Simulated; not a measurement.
# Y3LuCl2: what a guessed cell relaxes into, part 2 of 2

Aim: relax a trial structure of Y3LuCl2 and see where it ends.

DFT PBE, scalar-relativistic, plane waves, PAW.

### Step 4. Another rough relaxation

The end of the coarse run is made exact in the group found at a tolerance of 0.06 Å and reduced to its primitive cell.

Contents of input.yaml:

```yaml
crystal:
  lattice:
    - [7.1287675315, 0.0, 0.0]
    - [-3.5643837658, 6.17369378, 0.0]
    - [0.0, 0.0, 3.6509190251]
  atoms:
    - { symbol: "Y", position: [0.5, 0.0, 0.5] }
    - { symbol: "Y", position: [0.0, 0.5, 0.5] }
    - { symbol: "Y", position: [0.5, 0.5, 0.5] }
    - { symbol: Lu, position: [0.0, 0.0, 0.0] }
    - { symbol: Cl, position: [0.3333333333, 0.6666666667, 0.0] }
    - { symbol: Cl, position: [0.6666666667, 0.3333333333, 0.0] }
basis:
  ecutwfc: 420
kpoints:
  mp_grid: { grid: [3, 3, 6] }
hamiltonian:
  xc: pbe
scf:
  occupations: { method: gaussian, width: 0.1 }
  lower_state_search: "off"
output:
  forces: true
  stress: true
  eigenvalues: true
relax:
  adjacent_minimum: "off"
  f_tol: 0.04
  max_steps: 70
  cell: { stress_tol: 0.4 }
```

On the command line:

```bash
$ dft run input.yaml --threads 1 --pin off --max-ram 2048MiB --backend cpu --events-out ev --progress --plain --runs-dir out
```

Output, cut to the lines that bear on the results:

```text
Warning: RAYON_NUM_THREADS=1 ignored (pool sized by the plan → 1); use --threads N
[...]
[... 5 set-up lines as earlier in the session ...]
[...]
Crystal: 6 atoms, lattice volume = 160.680 Å³
Basis set: ecut = 420 eV, 3115 PW (Γ), exchange–correlation on 96×96×50 points (8 copies of the dense FFT grid, shifted against one another)
Bands: 44, of which v1, the nominal top of the filled ones, is band 36 counted from 1 (35 counted from 0)
[... 1 set-up line as earlier in the session ...]
Space group: P6/mmm (ITA 191), of the structure as read, at distance tolerance 5.4e-5 Å
k-points: 12 of 54
[...]
--- Stress (GPa, compression-positive) ---
        0.144591       0.000000       0.000000
        0.000000       0.144591       0.000000
        0.000000       0.000000      -0.001343
  P = ⅓ Tr σ = 0.0959 GPa (0.959 kbar)
--- Band table (eV; the first three rows and the last of 12) ---
[...]
--- Relaxed structure (2 steps of the walk, 2 accepted, 1 SCFs on fresh bases) ---
  F+E_penalty+E_count = -28440.75090882 eV   max|allowed force component| = 4.048e-18 eV/Å   (the final SCF, on the basis selected at the relaxed cell)
  cell:  # Å, volume = 160.4736 Å³
    - [7.19177457854621, 2.912252082122277e-11, 0.0]
    - [-3.5958872892983265, 6.228259483297582, 0.0]
    - [0.0, 0.0, 3.58262083375186]
  atoms:
    - { symbol: Y, position: [0.5, 0.0, 0.5] }
    - { symbol: Y, position: [0.0, 0.5, 0.5] }
    - { symbol: Y, position: [0.5, 0.5, 0.5] }
    - { symbol: Lu, position: [-1.0251379429724611e-35, -1.2998228269160123e-35, 0.0] }
    - { symbol: Cl, position: [0.3333333333333333, 0.6666666666666667, 0.0] }
    - { symbol: Cl, position: [0.6666666666666667, 0.3333333333333333, 0.0] }
```

Run time: 23 s. Hardware: 1 thread of Intel Xeon Platinum 8488C (Sapphire Rapids), shared host; peak memory 0.52 GiB.

Step by step:

```
step  E - E(step 1) (eV/cell)  largest force component (eV/Å)  pressure (GPa)  volume (Å³)
   1                   0.0000                          0.0000           -0.07       160.68
   2                  -0.0153                          0.0000            0.10       160.47
   3                  -0.0153                          0.0000            0.10       160.47
```

Step 1 is the start. Step 3 repeats the geometry before it on a plane-wave basis chosen anew for that cell, so its energy need not be comparable with the rows above.

|  | before | after | change |
| --- | --- | --- | --- |
| a (Å) | 7.129 | 7.192 | +0.9 % |
| b (Å) | 7.129 | 7.192 | +0.9 % |
| c (Å) | 3.651 | 3.583 | -1.9 % |
| volume (Å³/atom) | 26.78 | 26.75 | -0.1 % |
| shortest distance (Å) | 2.751 | 2.742 | -0.3 % |
| space group (0.01 Å) | P6/mmm | P6/mmm | same |

Forces and stress were held to the start's 24 operations: a distortion of lower symmetry was not tested.

### Step 5. Relaxation on the finer mesh

The end of the coarse run is made exact in the group found at a tolerance of 0.06 Å and reduced to its primitive cell.

Contents of input.yaml:

```yaml
crystal:
  lattice:
    - [7.1917745785, 0.0, 0.0]
    - [-3.5958872893, 6.2282594833, 0.0]
    - [0.0, 0.0, 3.5826208338]
  atoms:
    - { symbol: "Y", position: [0.5, 0.0, 0.5] }
    - { symbol: "Y", position: [0.0, 0.5, 0.5] }
    - { symbol: "Y", position: [0.5, 0.5, 0.5] }
    - { symbol: Lu, position: [0.0, 0.0, 0.0] }
    - { symbol: Cl, position: [0.3333333333, 0.6666666667, 0.0] }
    - { symbol: Cl, position: [0.6666666667, 0.3333333333, 0.0] }
basis:
  ecutwfc: 420
kpoints:
  mp_grid: { grid: [6, 6, 10] }
hamiltonian:
  xc: pbe
scf:
  occupations: { method: gaussian, width: 0.1 }
output:
  forces: true
  stress: true
  eigenvalues: true
  write_density: true
  write_potential: true
  elf: true
  volumetric_format: npy
relax:
  adjacent_minimum: "off"
  f_tol: 0.01
  max_steps: 80
  cell: { stress_tol: 0.05 }
```

On the command line:

```bash
$ dft run input.yaml --threads 1 --pin off --max-ram 2048MiB --backend cpu --events-out ev --progress --plain --runs-dir out
```

Output:

```text
Warning: RAYON_NUM_THREADS=1 ignored (pool sized by the plan → 1); use --threads N
[... 10 set-up lines as earlier in the session ...]
Crystal: 6 atoms, lattice volume = 160.474 Å³
Basis set: ecut = 420 eV, 3107 PW (Γ), exchange–correlation on 100×100×48 points (8 copies of the dense FFT grid, shifted against one another)
Bands: 44, of which v1, the nominal top of the filled ones, is band 36 counted from 1 (35 counted from 0)
[... 2 set-up lines as earlier in the session ...]
k-points: 42 of 360
[... 10 set-up lines as earlier in the session ...]
SCF iter   1: F=—  HF=-28440.802660 eV  |F-HF|=—  |Δ(HF+E_count)|=         —  Δρ=6.92e-3  dr2=4.29e-1  ethr=1.77e-3  ⟨swp⟩=8.5  Hψ=8269  notcnv=0
preconditioner: auto → Kerker (q_TF=auto, 2.387 Å⁻¹)  [metal: Δε(μ)=0.009 eV  Ē_g=6.151 eV  σ=0.100 eV  W_gap=0.05  n_scr=32 (ndim 8)  ℏωp=17.6 eV  f_vac=0.000  D(μ)=7.07/eV (n_scr^D=68)]
SCF iter   2: F=—  HF=-28440.759735 eV  |F-HF|=—  |Δ(HF+E_count)|=   4.29e-2  Δρ=3.73e-3  dr2=1.25e-1  ethr=5.95e-4  ⟨swp⟩=2.1  Hψ=2627  notcnv=0  defer=5
SCF iter   3: F=—  HF=-28440.765081 eV  |F-HF|=—  |Δ(HF+E_count)|=   5.35e-3  Δρ=2.53e-3  dr2=7.22e-3  ethr=1.74e-4  ⟨swp⟩=2.8  Hψ=3480  notcnv=0  defer=5
SCF iter   4: F=—  HF=-28440.741622 eV  |F-HF|=—  |Δ(HF+E_count)|=   2.35e-2  Δρ=9.07e-4  dr2=2.13e-3  ethr=1.00e-5  ⟨swp⟩=3.1  Hψ=4399  notcnv=0  defer=37
SCF iter   5: F=—  HF=-28440.741749 eV  |F-HF|=—  |Δ(HF+E_count)|=   1.27e-4  Δρ=6.36e-4  dr2=2.84e-3  ethr=2.95e-6  ⟨swp⟩=2.8  Hψ=3504  notcnv=0  defer=37
SCF iter   6: F=—  HF=-28440.741367 eV  |F-HF|=—  |Δ(HF+E_count)|=   3.82e-4  Δρ=2.20e-4  dr2=2.67e-4  ethr=2.95e-6  ⟨swp⟩=2.0  Hψ=2040  notcnv=0  defer=37
SCF iter   7: F=—  HF=-28440.741340 eV  |F-HF|=—  |Δ(HF+E_count)|=   2.72e-5  Δρ=9.45e-5  dr2=5.63e-5  ethr=3.71e-7  ⟨swp⟩=2.0  Hψ=3216  notcnv=0  defer=37
SCF iter   8: F=—  HF=-28440.741351 eV  |F-HF|=—  |Δ(HF+E_count)|=   1.10e-5  Δρ=2.52e-5  dr2=5.57e-7  ethr=7.82e-8  ⟨swp⟩=2.2  Hψ=3379  notcnv=0  defer=38
SCF iter   9: F=—  HF=-28440.741351 eV  |F-HF|=—  |Δ(HF+E_count)|=   2.02e-7  Δρ=7.58e-6  dr2=1.24e-7  ethr=1.39e-10  ⟨swp⟩=21.5  Hψ=22698  notcnv=0
SCF iter  10: F=-28440.741351 eV  HF=-28440.741351 eV  |F-HF|=4.60e-9  |Δ(HF+E_count)|=   1.65e-9  Δρ=1.13e-6  dr2=2.06e-9  ethr=1.39e-10  ⟨swp⟩=10.2  Hψ=13253  notcnv=0
SCF 1 converged in 10 iterations: F = -28440.741351 eV  dr2 = 2.06e-9
relax step   1: F+E_penalty+E_count = -28440.74135072 eV  Δ(F+E_penalty+E_count) = +0.000e0 eV  max|allowed force component| = 6.939e-18 eV/Å  Δτ_max = 0.0000 Å  P = +0.288 GPa  Ω = 160.474 Å³  (10 SCF iters, dr2 threshold 1.00e-7 eV, accepted)
Crystal: 6 atoms, lattice volume = 161.604 Å³
Basis set: ecut = 420 eV, 3121 PW (Γ), exchange–correlation on 100×100×48 points (8 copies of the dense FFT grid, shifted against one another)
[... 2 set-up lines as earlier in the session ...]
iter 1 solved again at ethr=5.51e-6 eV; its pass at ethr=3.10e-3 eV (dr2=3.97e-3 eV) is discarded
SCF iter   1: F=—  HF=-28440.744248 eV  |F-HF|=—  |Δ(HF+E_count)|=         —  Δρ=9.48e-4  dr2=4.04e-3  ethr=5.51e-6  ⟨swp⟩=2.9  Hψ=11937  notcnv=0
preconditioner: auto → Kerker (q_TF=auto, 2.384 Å⁻¹)  [metal: Δε(μ)=0.015 eV  Ē_g=6.265 eV  σ=0.100 eV  W_gap=0.09  n_scr=32 (ndim 8)  ℏωp=17.5 eV  f_vac=0.000  D(μ)=7.10/eV (n_scr^D=68)]
SCF iter   2: F=—  HF=-28440.743604 eV  |F-HF|=—  |Δ(HF+E_count)|=   6.44e-4  Δρ=5.81e-4  dr2=1.47e-3  ethr=5.51e-6  ⟨swp⟩=1.0  Hψ=1849  notcnv=0
SCF iter   3: F=—  HF=-28440.743343 eV  |F-HF|=—  |Δ(HF+E_count)|=   2.62e-4  Δρ=1.83e-4  dr2=4.12e-5  ethr=2.05e-6  ⟨swp⟩=2.0  Hψ=2753  notcnv=0
SCF iter   4: F=—  HF=-28440.743339 eV  |F-HF|=—  |Δ(HF+E_count)|=   3.94e-6  Δρ=1.34e-4  dr2=4.19e-5  ethr=5.73e-8  ⟨swp⟩=3.0  Hψ=4587  notcnv=0
SCF iter   5: F=—  HF=-28440.743334 eV  |F-HF|=—  |Δ(HF+E_count)|=   4.27e-6  Δρ=4.68e-5  dr2=1.04e-5  ethr=5.73e-8  ⟨swp⟩=2.0  Hψ=2688  notcnv=0
SCF iter   6: F=—  HF=-28440.743332 eV  |F-HF|=—  |Δ(HF+E_count)|=   2.10e-6  Δρ=1.53e-5  dr2=9.67e-7  ethr=1.44e-8  ⟨swp⟩=2.3  Hψ=2950  notcnv=0
SCF iter   7: F=-28440.743332 eV  HF=-28440.743332 eV  |F-HF|=5.06e-8  |Δ(HF+E_count)|=   1.07e-7  Δρ=4.83e-6  dr2=7.01e-8  ethr=8.33e-10  ⟨swp⟩=15.5  Hψ=20016  notcnv=0
SCF 2 converged in 7 iterations: F = -28440.743332 eV  dr2 = 7.01e-8
  Residual-converged pass: ⟨swp⟩=1.0  Hψ=2016  notcnv=0  max |occ|·‖R‖ = 7.1e-9 eV (tolerance 1.0e-8 eV)  dr2=7.01e-8  dr2_onsite=3.11e-8  max |Δocc| = 1.4e-11
relax step   2: F+E_penalty+E_count = -28440.74333204 eV  Δ(F+E_penalty+E_count) = -1.981e-3 eV  max|allowed force component| = 1.311e-17 eV/Å  Δτ_max = 0.0000 Å  P = -0.114 GPa  Ω = 161.604 Å³  energy of the carried Pulay correction = -7.550e-5 eV  (7 SCF iters, dr2 threshold 6.00e-7 eV, accepted)
Crystal: 6 atoms, lattice volume = 161.262 Å³
iter 1 solved again at ethr=1.59e-7 eV; its pass at ethr=3.10e-3 eV (dr2=1.15e-4 eV) is discarded
SCF iter   1: F=—  HF=-28440.743463 eV  |F-HF|=—  |Δ(HF+E_count)|=         —  Δρ=1.31e-4  dr2=1.12e-4  ethr=1.59e-7  ⟨swp⟩=2.7  Hψ=10241  notcnv=0
preconditioner: auto → Kerker (q_TF=auto, 2.385 Å⁻¹)  [metal: Δε(μ)=0.019 eV  Ē_g=6.270 eV  σ=0.100 eV  W_gap=0.10  n_scr=32 (ndim 8)  ℏωp=17.5 eV  f_vac=0.000  D(μ)=7.01/eV (n_scr^D=68)]
SCF iter   2: F=—  HF=-28440.743443 eV  |F-HF|=—  |Δ(HF+E_count)|=   2.01e-5  Δρ=7.39e-5  dr2=3.32e-5  ethr=1.56e-7  ⟨swp⟩=1.9  Hψ=2460  notcnv=0
SCF iter   3: F=—  HF=-28440.743493 eV  |F-HF|=—  |Δ(HF+E_count)|=   4.99e-5  Δρ=5.39e-5  dr2=4.50e-6  ethr=4.61e-8  ⟨swp⟩=2.1  Hψ=3242  notcnv=0
SCF iter   4: F=—  HF=-28440.743485 eV  |F-HF|=—  |Δ(HF+E_count)|=   7.30e-6  Δρ=2.27e-5  dr2=9.38e-7  ethr=6.25e-9  ⟨swp⟩=3.0  Hψ=4309  notcnv=0
SCF iter   5: F=—  HF=-28440.743485 eV  |F-HF|=—  |Δ(HF+E_count)|=   1.10e-7  Δρ=8.36e-6  dr2=1.40e-7  ethr=1.30e-9  ⟨swp⟩=2.4  Hψ=3383  notcnv=0
SCF iter   6: F=-28440.743485 eV  HF=-28440.743485 eV  |F-HF|=9.12e-9  |Δ(HF+E_count)|=   2.64e-8  Δρ=3.24e-6  dr2=1.04e-8  ethr=6.03e-11  ⟨swp⟩=13.8  Hψ=17540  notcnv=0
SCF 3 converged in 6 iterations: F = -28440.743485 eV  dr2 = 1.04e-8
relax step   3: F+E_penalty+E_count = -28440.74348516 eV  Δ(F+E_penalty+E_count) = -1.531e-4 eV  max|allowed force component| = 9.252e-18 eV/Å  Δτ_max = 0.0000 Å  P = -0.005 GPa  Ω = 161.262 Å³  energy of the carried Pulay correction = -5.259e-5 eV  (6 SCF iters, dr2 threshold 4.34e-8 eV, accepted)
Basis set: ecut = 420 eV, 3121 PW (Γ), exchange–correlation on 100×100×50 points (8 copies of the dense FFT grid, shifted against one another)
[... 1 set-up line as earlier in the session ...]
iter 1 solved again at ethr=7.25e-7 eV; its pass at ethr=3.10e-3 eV (dr2=5.22e-4 eV) is discarded
SCF iter   1: F=—  HF=-28440.743535 eV  |F-HF|=—  |Δ(HF+E_count)|=         —  Δρ=2.46e-5  dr2=4.41e-8  ethr=7.25e-7  ⟨swp⟩=4.1  Hψ=14396  notcnv=0
eigensolver tolerance schedule: the retry pair's looser diagonalisation over-reported the residual by 11839.46 of it (diagonalisation noise at an unbounded share of the residual, at the tolerance the schedule requests for it); recorded, not acted on — ethr = c·dr2/N_el stays at c = 1.0e-1
preconditioner: auto → Kerker (q_TF=auto, 2.385 Å⁻¹)  [metal: Δε(μ)=0.019 eV  Ē_g=6.269 eV  σ=0.100 eV  W_gap=0.10  n_scr=32 (ndim 8)  ℏωp=17.5 eV  f_vac=0.000  D(μ)=7.01/eV (n_scr^D=68)]
SCF iter   2: F=—  HF=-28440.743543 eV  |F-HF|=—  |Δ(HF+E_count)|=   8.06e-6  Δρ=1.25e-5  dr2=1.17e-8  ethr=6.12e-11  ⟨swp⟩=4.5  Hψ=6448  notcnv=0
SCF iter   3: F=—  HF=-28440.743544 eV  |F-HF|=—  |Δ(HF+E_count)|=   1.38e-6  Δρ=4.69e-6  dr2=2.70e-8  ethr=1.63e-11  ⟨swp⟩=3.0  Hψ=4568  notcnv=0  recentre
SCF iter   4: F=—  HF=-28440.743544 eV  |F-HF|=—  |Δ(HF+E_count)|=   1.36e-8  Δρ=1.72e-6  dr2=3.65e-9  ethr=1.63e-11  ⟨swp⟩=3.0  Hψ=3702  notcnv=0
SCF iter   5: F=—  HF=-28440.743544 eV  |F-HF|=—  |Δ(HF+E_count)|=   1.08e-9  Δρ=2.58e-7  dr2=1.50e-10  ethr=5.07e-12  ⟨swp⟩=2.5  Hψ=3483  notcnv=0
SCF iter   6: F=-28440.743544 eV  HF=-28440.743544 eV  |F-HF|=1.09e-11  |Δ(HF+E_count)|=  6.91e-11  Δρ=1.13e-7  dr2=2.75e-11  ethr=1.00e-12  ⟨swp⟩=11.5  Hψ=14003  notcnv=0
SCF 4 converged in 6 iterations: F = -28440.743544 eV  dr2 = 2.75e-11
relax step   4: F+E_penalty+E_count = -28440.74354419 eV  Δ(F+E_penalty+E_count) = -5.903e-5 eV  max|allowed force component| = 1.041e-17 eV/Å  Δτ_max = 0.0000 Å  P = -0.005 GPa  Ω = 161.262 Å³  stress off target by 5.40e-3 GPa  SCF on the basis re-selected at this cell (its energy is not comparable with the rows above)  (6 SCF iters)
basis re-selected at this cell: Δ(F+E_penalty+E_count) = -5.903e-5 eV, ΔP = +0.000 GPa vs the last step (what re-selecting the basis moved, of the pressure what is left beyond the Pulay correction that the steps carried, after the strain that the cell walked since its last selection, with what the two solves' SCF thresholds leave and, on support functions, any second-order correction that the steps lacked; it is no measure of the basis error at this ecutwfc). The dense FFT grid was sized anew with the basis: this SCF ran on 50×50×25 points, the steps before it on 50×50×24, so part of this shift can come from that change (see relax.cell in the input reference). This SCF's stress stands 5.40e-3 GPa from its target on what of the cell is left free (relax.cell.stress_tol is 5.00e-2 GPa) and its largest allowed force component is 1.04e-17 eV/Å (relax.f_tol is 1.00e-2 eV/Å): within both
SCF converged after 6 iterations
Free energy (F): -28440.743544 eV
Harris-Foulkes:  -28440.743544 eV  (|F-HF|=1.09e-11)
Internal energy: -28440.708476 eV  (E = F + TS)
E sigma→0 (E₀):  -28440.726010 eV
Entropy (-TS):   -0.035068 eV (-5.845 meV/atom)
Fermi energy:    10.781348 eV
--- Per-component energies (eV) ---
  E_band       = -442.370208
  E_kinetic    = 1659.809814
  E_local      = -10032.079061  (includes V_loc(G=0)·N_el)
  E_nonlocal   = 784.563948
  E_hartree    = 4022.694579
  E_xc         = -952.596885
  E_vxc        = -1100.252905  (∫ρ·V_xc dr)
  E_paw        = -17168.827243  (= ΣΔE_a)
  E_vpaw       = 200.198311  (= ΣTr[D̂ρ^β])
  E_aug_tail   = 0.000219  (compensation charges beyond the density's cutoff)
  E_ewald      = -6754.273847
  E_smearing   = -0.035068  (= −TS)
  E_closure    = 0.000000  (closes the sum)
  Σ components = -28440.743544   (vs F -28440.743544, Δ=0.00e0)
--- Forces (eV/Å), atoms counted from 1 ---
  atom   1  Y     -0.00000000    -0.00000000     0.00000000
  atom   2  Y      0.00000000     0.00000000     0.00000000
  atom   3  Y      0.00000000    -0.00000000     0.00000000
  atom   4  Lu     0.00000000     0.00000000     0.00000000
  atom   5  Cl     0.00000000     0.00000000     0.00000000
  atom   6  Cl    -0.00000000    -0.00000000     0.00000000
  max |Σ_I F_I| component: 4.63e-18 eV/Å
--- Stress (GPa, compression-positive) ---
       -0.005396       0.000000      -0.000000
        0.000000      -0.005396       0.000000
       -0.000000       0.000000      -0.004516
  P = ⅓ Tr σ = -0.0051 GPa (-0.051 kbar)
--- Band table (eV; the first three rows and the last of 42) ---
  k-point 0: bands = ["-46.4832", "-32.4406", "-32.4024", "-32.4024", "-17.0942", "-17.0942", "-16.9996", "-13.2279", "-12.5770", "-12.5770", "-12.4363", "-12.3643", "-12.3643", "-12.2928", "-12.2928", "-12.1957", "-8.3253", "-7.4943", "2.7566", "2.7566", "3.3081", "3.9494", "3.9494", "4.2379", "4.8186", "4.8186", "4.8230", "4.8236", "4.8403", "4.8403", "4.8411", "6.6816", "8.7329", "9.9649", "9.9649", "10.9432", "10.9895", "10.9895", "11.0678", "11.0678", "11.9726", "11.9726", "12.6479", "13.4926"]
  k-point 1: bands = ["-46.4827", "-32.4383", "-32.4003", "-32.4003", "-17.0928", "-17.0928", "-17.0143", "-13.2003", "-12.5714", "-12.5714", "-12.4964", "-12.3973", "-12.3973", "-12.2898", "-12.2898", "-12.1931", "-8.2459", "-7.5535", "2.8553", "2.8553", "3.3022", "3.8664", "3.8664", "3.9003", "4.8207", "4.8207", "4.8231", "4.8237", "4.8373", "4.8394", "4.8394", "6.8356", "9.0931", "10.0466", "10.0466", "10.9583", "10.9583", "11.1212", "11.1212", "11.1849", "12.0390", "12.0390", "12.8879", "13.3219"]
  k-point 2: bands = ["-46.4815", "-32.4321", "-32.3948", "-32.3948", "-17.0889", "-17.0889", "-17.0525", "-13.1259", "-12.6456", "-12.5565", "-12.5565", "-12.4824", "-12.4824", "-12.2819", "-12.2819", "-12.1863", "-8.0426", "-7.7098", "3.1201", "3.1201", "3.1729", "3.2903", "3.6588", "3.6588", "4.8231", "4.8240", "4.8265", "4.8265", "4.8281", "4.8371", "4.8371", "7.2748", "9.9270", "10.2136", "10.2136", "10.7255", "10.7255", "11.5091", "11.5091", "11.7831", "11.8960", "11.8960", "13.3379", "13.3379"]
  k-point 41: bands = ["-46.4783", "-32.3982", "-32.3982", "-32.3803", "-17.1512", "-17.0790", "-17.0790", "-12.8523", "-12.8523", "-12.7003", "-12.7003", "-12.6978", "-12.4659", "-12.3141", "-12.2362", "-12.2362", "-7.8243", "-7.8243", "2.4753", "2.4753", "3.3245", "3.5185", "3.5185", "3.6603", "4.8079", "4.8237", "4.8262", "4.8319", "4.8319", "4.8423", "4.8423", "9.4566", "9.8440", "9.8440", "10.4854", "10.8173", "10.8173", "10.9347", "12.0623", "12.0623", "12.2739", "12.2739", "13.0177", "13.5663"]
--- Relaxed structure (3 steps of the walk, 3 accepted, 1 SCFs on fresh bases) ---
  F+E_penalty+E_count = -28440.74354419 eV   max|allowed force component| = 1.041e-17 eV/Å   (the final SCF, on the basis selected at the relaxed cell)
  cell:  # Å, volume = 161.2617 Å³
    - [7.181490980848848, 2.88264560399284e-11, 8.464864278710937e-19]
    - [-3.5907454904493883, 6.219353626449514, -4.2324321393849e-19]
    - [4.216817252697674e-19, -2.962672053902677e-34, 3.610532690712397]
  atoms:
    - { symbol: Y, position: [0.5000000000000001, 1.3610126961720714e-31, 0.49999999999999994] }
    - { symbol: Y, position: [-5.554051015730767e-17, 0.5, 0.49999999999999994] }
    - { symbol: Y, position: [0.5, 0.5, 0.49999999999999994] }
    - { symbol: Lu, position: [-8.666857783660987e-36, -3.757935694927282e-36, 2.897817305224548e-70] }
    - { symbol: Cl, position: [0.3333333333333333, 0.6666666666666667, 6.344631712493212e-35] }
    - { symbol: Cl, position: [0.6666666666666667, 0.33333333333333326, -7.222237291452134e-35] }
```

Run time: 90 s. Hardware: 1 thread of Intel Xeon Platinum 8488C (Sapphire Rapids), shared host; peak memory 0.64 GiB.

Relaxation path:

```csv
step,energy from step 1 (eV/cell),largest force component (eV/Å),pressure (GPa),volume (Å³)
1,0.0000,0.0000,0.29,160.47
2,-0.0020,0.0000,-0.11,161.60
3,-0.0021,0.0000,-0.01,161.26
4,-0.0022,0.0000,-0.01,161.26
```

Step 1 is the start. Step 4 repeats the geometry before it on a plane-wave basis chosen anew for that cell, so its energy need not be comparable with the rows above.

|  | before | after | change |
| --- | --- | --- | --- |
| a (Å) | 7.192 | 7.181 | -0.1 % |
| b (Å) | 7.192 | 7.181 | -0.1 % |
| c (Å) | 3.583 | 3.611 | +0.8 % |
| volume (Å³/atom) | 26.75 | 26.88 | +0.5 % |
| shortest distance (Å) | 2.742 | 2.749 | +0.3 % |
| space group (0.01 Å) | P6/mmm | P6/mmm | same |

The run keeps the 24 symmetry operations of the start, so it could not have lowered the symmetry.

Density in a lattice plane of the grid's cell (edges 7.18 and 7.18 Å, at 0.000 of the third edge), which holds Lu and Cl.

Ten even steps from ' ' (0.06 e/Å³) to '@' (47.53 e/Å³):
```
==..                                        ::==
                                              ..
                                                
                                                
                                                
                                                
                                                
                                                
                                                
                                                
                                                
                                                
                                                
                                                
                                                
                                                
                                                
  ..                                            
====::                                        ..
@@++..                                      ..++
```
Columns run along the first of these edges and rows up along the second, over one cell in 24 and 20 even steps from the bottom left corner. Atoms in the plane (fractional): Lu at (1.00, 1.00), Cl at (0.33, 0.67), Cl at (0.67, 0.33).

ELF in the same plane.

Ten even steps from '0' (0.08) to '9' (0.88):
```
996101321111111123101799
841012111233211122002699
100121024787520012000243
012211269999730012100000
232103899999830123210001
321138984589730123322223
211379952799521122111122
111599978997211111000011
112589999963111112222111
112467876421112467876421
111122221111136999998521
111000011111279987999511
222111122112599725997311
332222332103798548983112
210001232103899999830123
000000121003799996211221
134200021002578742012100
899620022111233211121014
999710132111111112310169
899500232111111123200599
```
Columns run along the first of these edges and rows up along the second, over one cell in 24 and 20 even steps from the bottom left corner. Atoms in the plane (fractional): Lu at (1.00, 1.00), Cl at (0.33, 0.67), Cl at (0.67, 0.33).

Both are smooth fields of the valence electrons: close to the nuclei they are not physical.

The highest ELF values outside the cores: 0.88 in the shell around Cl, 0.7 Å from Cl; 0.69 between the atoms, 2.3 Å from Y.

### Step 6. Summary of results

What follows sums up all 2 parts. Changes of volume or cell count from the first structure of part 1.

| quantity | value |
| --- | --- |
| symmetry at the end (tolerance 0.05 Å) | space group P6/mmm (No. 191) |
| conventional cell | a = 7.181 Å, b = 7.181 Å, c = 3.611 Å, α = 90.00°, β = 90.00°, γ = 120.00° |
| volume | 26.88 Å³/atom |
| energy over the elements (uncorrected; H, N, O, F and Cl as molecules) | -0.57 eV/atom |
| gap on the mesh | none (metal) |

The space group P6/mmm (No. 191) is kept, and the volume per atom grows by 7.6 % from the first guess. A negative formation energy is needed for stability but isn't enough; other structures and compounds were not set against it here. No finished test with a distortion of lower symmetry is shown, so the end may be a saddle point. Spin-orbit coupling is left out for Lu.
